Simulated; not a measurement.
# BP (F-43m): dielectric-dependent hybrid calculation

The task is a dielectric-dependent hybrid calculation, for BP (F-43m).

Computed with the Python package of the program. The levels of theory stand in the script.

## (1) Starting point

Symmetry: F-43m, No. 216, cubic system. Conventional cell: a = 4.538 Å, b = 4.538 Å, c = 4.538 Å, α = 90.00°, β = 90.00°, γ = 90.00°. B (site symmetry -43m) has 4 P at 1.97 Å as nearest neighbours. P (site symmetry -43m) has 4 B at 1.97 Å as nearest neighbours.

Input file bp.cif:

```cif
data_BP
_cell_length_a 3.208851
_cell_length_b 3.208851
_cell_length_c 3.208851
_cell_angle_alpha 60.00000
_cell_angle_beta 60.00000
_cell_angle_gamma 60.00000
_symmetry_space_group_name_H-M 'P 1'
_symmetry_Int_Tables_number 1
loop_
_symmetry_equiv_pos_as_xyz
'x, y, z'
loop_
_atom_site_label
_atom_site_type_symbol
_atom_site_fract_x
_atom_site_fract_y
_atom_site_fract_z
B1 B    0.000000    0.000000    0.000000
P2 P    0.250000    0.250000    0.250000
```

## (2) The code

ddh_bp.py reads:

```python
"""Dielectric-dependent hybrid for BP."""

import dft as az
from ase.io import read
import numpy as np

SETTINGS = {
    "kmesh": (6, 6, 6),
    "smearing": "fixed",
}


def count_gap(report):
    # lowest empty less highest filled band, counting bands; zero where they overlap
    return max(report.get("gap_by_band_count_ev") or 0.0, 0.0)


def main() -> None:
    atoms = read("bp.cif")
    crystal = az.Crystal.from_ase(atoms)

    calc = crystal.calculation()
    calc = calc.kpoints(mesh=SETTINGS["kmesh"])
    calc = calc.occupations(SETTINGS["smearing"])
    calc = calc.band_table()
    semilocal = calc.functional("pbe").run(threads=1, pin="off").report
    hybrid = calc.functional(exchange="pbe", correlation="pbe", exact_fraction="inverse_dielectric").run(threads=1, pin="off").report
    alpha = hybrid["hybrid"]["exact_exchange_fraction"]
    print(f"fraction of exact exchange {alpha:.4f}, so eps_inf = {1 / alpha:.2f}")
    print(f"gap by band count: {count_gap(semilocal):.3f} eV semilocal, {count_gap(hybrid):.3f} eV hybrid")


if __name__ == "__main__":
    main()
```

## (3) The input behind the calls

The engine receives this input (first run):

```yaml
crystal:
  lattice:
    - [3.208851, 0.0, 0.0]
    - [1.6044255000000005, 2.7789464829590997, 0.0]
    - [1.6044255000000005, 0.9263154943197001, 2.6200158702065144]
  atoms:
    - { symbol: B, position: [0.0, 0.0, 0.0] }
    - { symbol: P, position: [0.25, 0.25, 0.25] }
kpoints:
  mp_grid:
    grid: [6, 6, 6]
hamiltonian:
  xc: pbe
scf:
  occupations:
    method: fixed
output:
  eigenvalues: true
```

## (4) Launch

Command:

```console
python ddh_bp.py
```

Output:

```text
DeckWarning: basis.ecutwfc = 420 eV, auto-derived from the records' recommended cutoffs: set by B (normal level)
fraction of exact exchange 0.1092, so eps_inf = 9.15
gap by band count: 1.333 eV semilocal, 1.948 eV hybrid
```

(Warnings from the package without file and line.)

It took 13 s on 1 thread of Arm Neoverse V2, shared host; peak memory 0.77 GiB.

## (5) Inputs of later runs

The engine's inputs for the other runs:

Run 2, against run 1:

```diff
@@ -13 +13,5 @@
-  xc: pbe
+  xc:
+    exchange: pbe
+    correlation: pbe
+    exx:
+      coeff: inverse_dielectric
```

## (6) What each run gave

The 2 runs, in the order started:

| run | functional | hamiltonian.xc.exchange | hamiltonian.xc.correlation | energy (eV/atom) | gap on the mesh (eV) | SCF cycles | CPU time (s) |
| --- | --- | --- | --- | --- | --- | --- | --- |
| 1 | pbe | not set | not set | -456.2147 | 1.33 | 7 | 0.37 |
| 2 | not set | pbe | pbe | -456.4124 | 1.95 | 8 | 11 |

Totals under unlike functionals or potentials can't be compared directly.

## (7) Outcome

```
       quantity                                                          value
  runs compared                                                              2
gap on the mesh  1.33 (pbe) to 1.95 eV (the functional composed in the script)
```

The fraction is 0.1092, one over a mean dielectric constant (a third of the trace) of 9.15. It opens the gap from 1.333 to 1.948 eV, by 0.61 eV. Reading the output:
- Gaps and levels are Kohn-Sham values on a finite set of k-points.
- The gaps are those of a coarse mesh; the run finds the dielectric constant of the semilocal functional on meshes of its own.
